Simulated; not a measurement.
# Be2B: response to strain

Aim: deform Be2B (equal xx and yy strain of +1 %) and compute stress, forces and field gradients with LAPW, PAW and all-electron datasets made for the crystal.

Computed with an electronic-structure code (DFT PBEsol, scalar-relativistic, unless a step's input says otherwise).

## 1. The system as given

The structure is cubic, space group Fm-3m (No. 225). The conventional cell has a = 4.670 Å, b = 4.670 Å, c = 4.670 Å, α = 90.00°, β = 90.00°, γ = 90.00°. Be (site symmetry -43m) is surrounded by 4 B at 2.02 Å. B (site symmetry m-3m) has 8 Be at 2.02 Å as nearest neighbours.

As a file:

```cif
data_structure
_symmetry_space_group_name_H-M 'Fm-3m'
_symmetry_Int_Tables_number 225
_cell_length_a 4.6700
_cell_length_b 4.6700
_cell_length_c 4.6700
_cell_angle_alpha 90.000
_cell_angle_beta 90.000
_cell_angle_gamma 90.000
_cell_volume 101.85
loop_
_atom_site_label
_atom_site_type_symbol
_atom_site_symmetry_multiplicity
_atom_site_Wyckoff_symbol
_atom_site_fract_x
_atom_site_fract_y
_atom_site_fract_z
_atom_site_occupancy
Be1 Be 8 c 0.25000 0.75000 0.75000 1
B1 B 4 a 0.00000 0.00000 0.00000 1
```

The file gives the conventional cell by its symmetry; the runs use the cell typed in the input.

Atoms are numbered in the order of the input: Be1, Be2, B3.

## 2. After the deformation

Space group Fm-3m before, I4/mmm after.

## 3. LAPW, all electrons

Contents of input.yaml:

```yaml
crystal:
  lattice:
    - [0.0, 2.35835, 2.335]
    - [2.35835, 0.0, 2.335]
    - [2.35835, 2.35835, 0.0]
  atoms:
    - { symbol: Be, position: [0.25, 0.25, 0.25] }
    - { symbol: Be, position: [0.75, 0.75, 0.75] }
    - { symbol: B, position: [0.0, 0.0, 0.0] }
kpoints:
  mp_grid: { grid: [12, 12, 12] }
  band_path:
    path:
      - [0.0, 0.0, 0.0]
      - [0.0, 0.5, 0.5]
      - [0.25, 0.75, 0.5]
      - [0.0, 0.5, 0.0]
      - [0.0, 0.0, 0.0]
      - [0.5, 0.5, 0.0]
      - [0.3775125, 0.6224875, 0.0]
      - [-0.3775125, 0.3775125, 0.0]
      - [0.0, 0.0, 0.0]
    npoints: 5
scf:
  occupations: { method: fermi_dirac, width: 0.03 }
hamiltonian:
  xc: pbesol
  pseudopotentials: { kind: all_electron, lapw: { basis_error: 0.001 } }
output:
  forces: true
  stress: true
  eigenvalues: true
```

Started as:

```bash
> dft run input.yaml --threads 1 --pin off --max-ram 4096MiB --backend cpu --events-out ev --progress --plain --runs-dir out
```

Log (excerpt; [...] marks lines left out):

```text
LAPW: plane waves up to 7.640 Å⁻¹, error target 1.0e-3 eV per atom; small_component_spin mean_spin; Be in spheres of 0.957 Å, 4 of its electrons in bands, Dirac shells []; B in spheres of 1.079 Å, 5 of its electrons in bands, Dirac shells []
[...]
Pseudopotentials: kind: all_electron
Pseudopotential: Be, LAPW, valence charge 4, Koelling and Harmon's equation, gaussian nucleus
Pseudopotential: B, LAPW, valence charge 5, Koelling and Harmon's equation, gaussian nucleus
Functional definition: PBEsol
[...]
Crystal: 3 atoms, lattice volume = 25.974 Å³
Basis set: ecut = 222.3993455433803 eV, 181 PW (Γ), exchange–correlation at level 2
Bands: 11, of which v1, the nominal top of the filled ones, is band 7 counted from 1 (6 counted from 0)
Symmetry: 16 space group operations
Space group: I4/mmm (ITA 139), of the structure as read, at distance tolerance 3.0e-5 Å
k-points: 163 of 1728
[...]
SCF iter   1: F=—  HF=-1472.040327 eV  |F-HF|=—  |Δ(HF+E_count)|=         —  Δρ=4.53e-2  dr2=8.04e-1  ethr=6.19e-3  ⟨swp⟩=2.0  Hψ=14053  notcnv=0
[...]
the basis was enlarged: its passes take 69.6 KiB over the memory plan, 1 of 1 planned eigensolver slots
[...]
SCF iter   6: F=-1471.706052 eV  HF=-1471.706052 eV  |F-HF|=2.60e-9  |Δ(HF+E_count)|=   6.92e-8  Δρ=3.10e-6  dr2=2.33e-9  ethr=4.47e-9  ⟨swp⟩=2.6  Hψ=4770  notcnv=0
[...]
NSCF: frozen V_eff on 41 k-points
SCF converged after 6 iterations
Free energy (F): -1471.706052 eV
[...]
E sigma→0 (E₀):  -1471.705010 eV
Entropy (-TS):   -0.002084 eV (-0.695 meV/atom)
Fermi energy:    6.492988 eV
[...]
--- Forces (eV/Å), atoms counted from 1 ---
  atom   1  Be    -0.00000000     0.00000000     0.00000000
  atom   2  Be     0.00000000     0.00000000    -0.00000000
  atom   3  B      0.00000000    -0.00000000     0.00000000
[...]
--- Stress (GPa, compression-positive) ---
      -12.840522      -0.000000       0.000000
       -0.000000     -12.840522       0.000000
        0.000000       0.000000     -10.787030
  P = ⅓ Tr σ = -12.1560 GPa (-121.560 kbar)
--- Band table (eV; the first three rows and the last of 163) ---
  k-point 0: bands = ["-164.6106", "-91.6726", "-91.6590", "-4.4016", "9.0917", "9.0917", "9.1724", "10.6822", "10.7998", "10.7998", "16.2983"]
[...]
```

Run time: 9.5 s. Hardware: 1 thread of Arm Neoverse V2, shared host; peak memory 0.32 GiB.

Read from it: pressure -12.16 GPa; no gap.

## 4. PAW with frozen cores

Contents of input.yaml:

```yaml
crystal:
  lattice:
    - [0.0, 2.35835, 2.335]
    - [2.35835, 0.0, 2.335]
    - [2.35835, 2.35835, 0.0]
  atoms:
    - { symbol: Be, position: [0.25, 0.25, 0.25] }
    - { symbol: Be, position: [0.75, 0.75, 0.75] }
    - { symbol: B, position: [0.0, 0.0, 0.0] }
kpoints:
  mp_grid: { grid: [12, 12, 12] }
scf:
  occupations: { method: fermi_dirac, width: 0.03 }
hamiltonian:
  xc: pbesol
  pseudopotentials: { kind: paw }
output:
  forces: true
  stress: true
  eigenvalues: true
  efg: { contact_densities: true }
```

Started as:

```bash
> dft run input.yaml --threads 1 --pin off --max-ram 4096MiB --backend cpu --events-out ev --progress --plain --runs-dir out
```

Log (excerpt; [...] marks lines left out):

```text
[...]
Pseudopotentials: kind: paw
Pseudopotential: Be, paw, valence charge 2, recommended cutoff 420 eV (normal)
Pseudopotential: B, paw, valence charge 3, recommended cutoff 420 eV (normal)
Functional definition: PBEsol
[...]
Crystal: 3 atoms, lattice volume = 25.974 Å³
Basis set: ecut = 420 eV, 531 PW (Γ), exchange–correlation on 48×48×48 points (8 copies of the dense FFT grid, shifted against one another)
Bands: 8, of which v1, the nominal top of the filled ones, is band 4 counted from 1 (3 counted from 0)
Symmetry: 16 space group operations
Space group: I4/mmm (ITA 139), of the structure as read, at distance tolerance 3.0e-5 Å
k-points: 163 of 1728
[...]
SCF iter   1: F=—  HF=-333.119899 eV  |F-HF|=—  |Δ(HF+E_count)|=         —  Δρ=3.25e-3  dr2=4.03e-3  ethr=1.77e-3  ⟨swp⟩=5.9  Hψ=10069  notcnv=0
[...]
  atom   3  B      0.00000000    -0.00000000     0.00000000
[...]
--- Stress (GPa, compression-positive) ---
      -12.780845      -0.000000       0.000000
       -0.000000     -12.780845       0.000000
        0.000000       0.000000     -10.726197
  P = ⅓ Tr σ = -12.0960 GPa (-120.960 kbar)
--- PAW observables at the nuclei: V_zz in 10²¹ V/m², potentials from the cell's mean, atoms counted from 1 ---
  atom   1  Be V_zz =    -0.001535   η = 0.0000   by run symmetry: allowed
            electrostatic potential = -241.433541 V   contact ρ = 235.807461 e/Å³
  atom   2  Be V_zz =    -0.001535   η = 0.0000   by run symmetry: allowed
            electrostatic potential = -241.433541 V   contact ρ = 235.807461 e/Å³
  atom   3  B  V_zz =    +0.023298   η = 0.0000   by run symmetry: allowed
            electrostatic potential = -323.098119 V   contact ρ = 481.993885 e/Å³
--- Band table (eV; the first three rows and the last of 163) ---
  k-point 0: bands = ["-4.7914", "8.7030", "8.7030", "8.7837", "10.2923", "10.4099", "10.4099", "15.9029"]
[...]
```

It took 2.3 s on 1 thread of Arm Neoverse V2, shared host; peak memory 0.32 GiB.

This run gives: pressure -12.10 GPa; no gap; Vzz Be1 0 (by symmetry or below 0.004), B3 0.02 (η = 0.00) (10²¹ V/m²).

## 5. Datasets made for this crystal

Changes to input.yaml since step 4:

```diff
@@ -15,3 +15,3 @@
   xc: pbesol
-  pseudopotentials: { kind: paw }
+  pseudopotentials: { kind: all_electron, datasets: crystal }
 output:
```

Started as:

```bash
> dft run input.yaml --threads 1 --pin off --max-ram 4096MiB --backend cpu --events-out ev --progress --plain --runs-dir out
```

Log (excerpt; [...] marks lines left out):

```text
[...]
Pseudopotentials: kind: all_electron
Pseudopotential: Be, paw, valence charge 2, recommended cutoff 260 eV (normal), Koelling and Harmon's equation, gaussian nucleus
Pseudopotential: B, paw, valence charge 3, recommended cutoff 260 eV (normal), Koelling and Harmon's equation, gaussian nucleus
Functional definition: PBEsol
[...]
Crystal: 3 atoms, lattice volume = 25.974 Å³
Basis set: ecut = 260 eV, 259 PW (Γ), exchange–correlation on 36×36×36 points (8 copies of the dense FFT grid, shifted against one another)
Bands: 8, of which v1, the nominal top of the filled ones, is band 4 counted from 1 (3 counted from 0)
Symmetry: 16 space group operations
Space group: I4/mmm (ITA 139), of the structure as read, at distance tolerance 3.0e-5 Å
k-points: 163 of 1728
[...]
  atom   2  Be    -0.00000000     0.00000000     0.00000000
  atom   3  B      0.00000000    -0.00000000    -0.00000000
[...]
--- Stress (GPa, compression-positive) ---
      -12.847267      -0.000000       0.000000
       -0.000000     -12.847267       0.000000
        0.000000       0.000000     -10.793734
  P = ⅓ Tr σ = -12.1628 GPa (-121.628 kbar)
--- PAW observables at the nuclei: V_zz in 10²¹ V/m², potentials from the cell's mean, atoms counted from 1 ---
  atom   1  Be V_zz =    -0.001642   η = 0.0000   by run symmetry: allowed
            electrostatic potential = -240.747255 V   contact ρ = 235.840404 e/Å³
  atom   2  Be V_zz =    -0.001642   η = 0.0000   by run symmetry: allowed
            electrostatic potential = -240.747255 V   contact ρ = 235.840404 e/Å³
  atom   3  B  V_zz =    +0.023959   η = 0.0000   by run symmetry: allowed
            electrostatic potential = -322.382122 V   contact ρ = 482.020820 e/Å³
--- Band table (eV; the first three rows and the last of 163) ---
  k-point 0: bands = ["-4.4018", "9.0915", "9.0915", "9.1722", "10.6820", "10.7996"]
[...]
```

Wall time 5.2 s (1 thread of Arm Neoverse V2, shared host); peak memory 0.38 GiB.

Read from it: pressure -12.16 GPa; no gap; Vzz Be1 0 (by symmetry or below 0.004), B3 0.02 (η = 0.00) (10²¹ V/m²).

## 6. Stress and forces compared

Stress (GPa, compression positive):

| method | xx | yy | zz | yz | xz | xy |
| --- | --- | --- | --- | --- | --- | --- |
| LAPW | -12.84 | -12.84 | -10.79 | 0.00 | 0.00 | 0.00 |
| PAW | -12.78 | -12.78 | -10.73 | 0.00 | 0.00 | 0.00 |
| crystal datasets | -12.85 | -12.85 | -10.79 | 0.00 | 0.00 | 0.00 |

```
          method  pressure (GPa)  Vzz B3 (10²¹ V/m²)  SCF cycles, all passes
            LAPW          -12.16                   –                       6
             PAW          -12.10                0.02                       6
crystal datasets          -12.16                0.02                       6
```

## 7. Results

| quantity | value |
| --- | --- |
| pressure | LAPW -12.16, PAW -12.10, crystal datasets -12.16 GPa |
| largest shear or deviatoric stress (LAPW) | 1.37 GPa |

**Reading.** The largest part of the stress beyond the pressure is 1.37 GPa in size, in the zz component; the atoms are carried along and not relaxed. No run of the undeformed cell stands beside it, so the pressure holds what the given cell had before the change. PAW: stress within 0.06 GPa of LAPW. Crystal datasets: stress within 0.01 GPa of LAPW.
